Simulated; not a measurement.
# CoB2W2: relaxation and properties, part 4 of 4

This session takes CoB2W2 and sets out to find the equilibrium cell and see whether it has a gap, which orbitals make up the states near it and how charge is shared.

DFT r2SCAN, scalar-relativistic, plane waves, PAW. The steps go on from the part before.

## 5. Changed: xc rpbe, chi_scale 0.0, ecutwfc left out

The input, input.yaml:

```yaml
crystal:
  lattice:
    - [-1.5838510972, 2.2698207765, 3.5323329162]
    - [1.5838510972, -2.2698207765, 3.5323329162]
    - [1.5838510972, 2.2698207765, -3.5323329162]
  atoms:
    - { symbol: Co, position: [0.0, 0.0, 0.0] }
    - { symbol: B, position: [0.7068897027, 0.5, 0.2068897027] }
    - { symbol: B, position: [0.2931102973, 0.5, 0.7931102973] }
    - { symbol: W, position: [0.2988145949, 0.7988145949, 0.5] }
    - { symbol: W, position: [0.7011854051, 0.2011854051, 0.5] }
kpoints:
  mp_grid: { grid: [14, 14, 14] }
hamiltonian:
  xc: rpbe
scf:
  occupations: { method: gaussian, width: 0.1 }
  initial_density: { chi_scale: 0.0 }
output:
  forces: true
  eigenvalues: true
  stress: true
```

Command:

```
$ dft run input.yaml --threads 1 --pin off --max-ram 2560MiB --backend cpu --events-out ev --progress --plain --runs-dir out
```

The program printed, shortened:

```text
Warning: RAYON_NUM_THREADS=1 ignored (pool sized by the plan → 1); use --threads N
[...]
Pseudopotentials: kind: paw
Pseudopotential: Co, paw, valence charge 17, recommended cutoff 420 eV (normal), Co.paw
Pseudopotential: B, paw, valence charge 3, recommended cutoff 420 eV (normal), B.paw
Pseudopotential: W, paw, valence charge 14, recommended cutoff 420 eV (normal), W.paw
Functional definition: RPBE
[...]
Crystal: 5 atoms, lattice volume = 50.796 Å³
[...]
  atom   2  B     -0.00000000    -0.06717360    -0.00000000
  atom   3  B      0.00000000     0.06717360     0.00000000
  atom   4  W     -0.00000000    -0.00000000    -0.00114827
  atom   5  W      0.00000000     0.00000000     0.00114827
[...]
--- Stress (GPa, compression-positive) ---
       10.822160      -0.000000      -0.000000
       -0.000000      10.764017       0.000000
       -0.000000       0.000000      10.581235
  P = ⅓ Tr σ = 10.7225 GPa (107.225 kbar)
--- Band table (eV; the first three rows and the last of 428) ---
[...]
```

Wall time 75 s (1 thread of an x86-64 CPU, shared host); peak memory 0.77 GiB.

```csv
run,ending,energy change,pressure (GPa),gap (eV),force (eV/Å),cycles,time
step 4,converged,-,0.0,0.00,0.00,-,9.7 min
variant,converged,not comparable,10.7,0.00,0.07,9,75 s
```

After a change of functional the difference of the totals has no physical meaning; the pressure goes from 0.0 to 10.7 GPa and the largest force goes from 0.00 to 0.07 eV/Å. The cutoff changed too.

## 6. Bands, states and charges

The input, input.yaml:

```yaml
crystal:
  lattice:
    - [-1.5838510972, 2.2698207765, 3.5323329162]
    - [1.5838510972, -2.2698207765, 3.5323329162]
    - [1.5838510972, 2.2698207765, -3.5323329162]
  atoms:
    - { symbol: Co, position: [0.0, 0.0, 0.0] }
    - { symbol: B, position: [0.7068897027, 0.5, 0.2068897027] }
    - { symbol: B, position: [0.2931102973, 0.5, 0.7931102973] }
    - { symbol: W, position: [0.2988145949, 0.7988145949, 0.5] }
    - { symbol: W, position: [0.7011854051, 0.2011854051, 0.5] }
basis:
  ecutwfc: 500
kpoints:
  mp_grid: { grid: [14, 14, 14] }
  band_path:
    path:
      - [[0.0, 0.0, 0.0], [0.5, 0.5, -0.5], [0.30026266, 0.69973734, -0.30026266]]
      - [[-0.30026266, 0.30026266, 0.30026266], [0.0, 0.0, 0.0], [0.35322856, -0.35322856, 0.35322856]]
      - [[0.64677144, 0.35322856, -0.35322856], [0.5, 0.5, -0.5]]
      - [[0.0, 0.0, 0.0], [0.0, 0.5, 0.0], [0.25, 0.25, 0.25], [0.5, 0.0, 0.0], [0.0, 0.0, 0.0], [0.0, 0.0, 0.5], [0.25, 0.25, 0.25]]
    npoints: 14
hamiltonian:
  xc: r2scan
scf:
  occupations: { method: gaussian, width: 0.1 }
  n_extra_bands: 12
output:
  forces: true
  stress: true
  eigenvalues: true
  populations: true
  dos: { projected: true, de: 0.02, nscf_kmesh: { grid: [21, 21, 21] } }
  bader: true
  write_density: true
  write_potential: true
  elf: true
  volumetric_format: npy
```

Command:

```
$ dft run input.yaml --threads 1 --pin off --max-ram 2560MiB --backend cpu --events-out ev --progress --plain --runs-dir out
```

The program printed:

```text
Warning: RAYON_NUM_THREADS=1 ignored (pool sized by the plan → 1); use --threads N
scf.n_extra_bands = 12 over 26 filled bands (N_el = 51.0): the run solves 38 bands
[... 11 set-up lines as earlier in the session ...]
Crystal: 5 atoms, lattice volume = 50.796 Å³
Basis set: ecut = 500 eV, 1305 PW (Γ), exchange–correlation on 144×144×144 points (64 copies of the dense FFT grid, shifted against one another)
Bands: 38, of which v1, the nominal top of the filled ones, is band 26 counted from 1 (25 counted from 0)
[... 2 set-up lines as earlier in the session ...]
k-points: 428 of 2744
[... 13 set-up lines as earlier in the session ...]
SCF iter   1: F=—  HF=-26241.282231 eV  |F-HF|=—  |Δ(HF+E_count)|=         —  Δρ=1.80e-2  dr2=1.25e-1  dr2_τ=3.50e-1  ethr=1.77e-3  ⟨swp⟩=5.5  Hψ=65496  notcnv=0  defer=296
preconditioner: auto → Kerker (q_TF=auto, 2.730 Å⁻¹)  [metal: Δε(μ)=0.002 eV  Ē_g=10.333 eV  σ=0.100 eV  W_gap=0.01  n_scr=14 (ndim 8)  ℏωp=27.1 eV  f_vac=0.000  D(μ)=2.42/eV (n_scr^D=16)]
SCF iter   2: F=—  HF=-26241.407676 eV  |F-HF|=—  |Δ(HF+E_count)|=   1.25e-1  Δρ=2.25e-2  dr2=1.93e-1  dr2_τ=3.06e-3  ethr=2.45e-4  ⟨swp⟩=2.0  Hψ=29398  notcnv=0  defer=2450
SCF iter   3: F=—  HF=-26241.394096 eV  |F-HF|=—  |Δ(HF+E_count)|=   1.36e-2  Δρ=7.76e-3  dr2=2.34e-2  dr2_τ=4.30e-4  ethr=2.45e-4  ⟨swp⟩=2.0  Hψ=19158  notcnv=0  defer=2450
SCF iter   4: F=—  HF=-26241.393775 eV  |F-HF|=—  |Δ(HF+E_count)|=   3.20e-4  Δρ=1.86e-3  dr2=8.36e-4  dr2_τ=1.27e-4  ethr=4.59e-5  ⟨swp⟩=1.7  Hψ=16148  notcnv=0  defer=2450
SCF iter   5: F=—  HF=-26241.394111 eV  |F-HF|=—  |Δ(HF+E_count)|=   3.36e-4  Δρ=1.82e-3  dr2=1.09e-3  dr2_τ=4.99e-5  ethr=1.64e-6  ⟨swp⟩=2.0  Hψ=18876  notcnv=0  defer=2450
SCF iter   6: F=—  HF=-26241.394111 eV  |F-HF|=—  |Δ(HF+E_count)|=   4.62e-7  Δρ=2.76e-4  dr2=1.89e-5  dr2_τ=3.07e-6  ethr=1.64e-6  ⟨swp⟩=2.0  Hψ=15485  notcnv=0  defer=2450
SCF iter   7: F=—  HF=-26241.394104 eV  |F-HF|=—  |Δ(HF+E_count)|=   6.66e-6  Δρ=3.29e-4  dr2=3.82e-5  dr2_τ=3.52e-7  ethr=3.71e-8  ⟨swp⟩=2.0  Hψ=24279  notcnv=0  defer=2449
SCF iter   8: F=—  HF=-26241.394105 eV  |F-HF|=—  |Δ(HF+E_count)|=   5.36e-7  Δρ=6.62e-5  dr2=1.28e-6  dr2_τ=6.76e-8  ethr=3.71e-8  ⟨swp⟩=1.5  Hψ=14552  notcnv=0  defer=2449
SCF iter   9: F=—  HF=-26241.394105 eV  |F-HF|=—  |Δ(HF+E_count)|=   2.80e-7  Δρ=2.97e-5  dr2=2.89e-7  dr2_τ=5.24e-9  ethr=2.51e-9  ⟨swp⟩=2.3  Hψ=21409  notcnv=0  defer=2449
SCF iter  10: F=-26241.394105 eV  HF=-26241.394105 eV  |F-HF|=1.67e-9  |Δ(HF+E_count)|=   9.68e-9  Δρ=2.34e-6  dr2=2.93e-9  dr2_τ=3.39e-10  ethr=1.96e-10  ⟨swp⟩=14.1  Hψ=110680  notcnv=0
SCF 1 converged in 10 iterations: F = -26241.394105 eV  dr2 = 2.93e-9
NSCF: frozen V_eff on 158 k-points
NSCF: frozen V_eff on 1331 k-points
```

Wall time 7.5 min (1 thread of an x86-64 CPU, shared host).

The run hit its time limit, so its numbers aren't used.

## 7. What came out

The summary covers parts 1 to 4. Changes of volume or cell count from the first structure of part 1.

```
                                                                  quantity                                                                                             value
                                               relaxed cell (conventional)                         a = 3.168 Å, b = 4.540 Å, c = 7.065 Å, α = 90.00°, β = 90.00°, γ = 90.00°
                                                      space group (0.01 Å)                                                                                     Immm (No. 71)
                                                                    volume                                                                                     10.16 Å³/atom
   formation energy (elements from runs with the same settings, not shown)                                                                                     -0.43 eV/atom
step 5, run with xc rpbe, chi_scale 0.0, ecutwfc left out (against step 4)  converged; the pressure goes from 0.0 to 10.7 GPa; the largest force goes from 0.00 to 0.07 eV/Å
```

**Reading.** Relaxation lowered the volume by 1.0 %. The start is a reported cell, which holds thermal expansion that this zero-temperature run lacks. The runs treat W without spin-orbit coupling. A spin-polarised run here lost its starting moments, which speaks against magnetism, though one start doesn't rule it out.
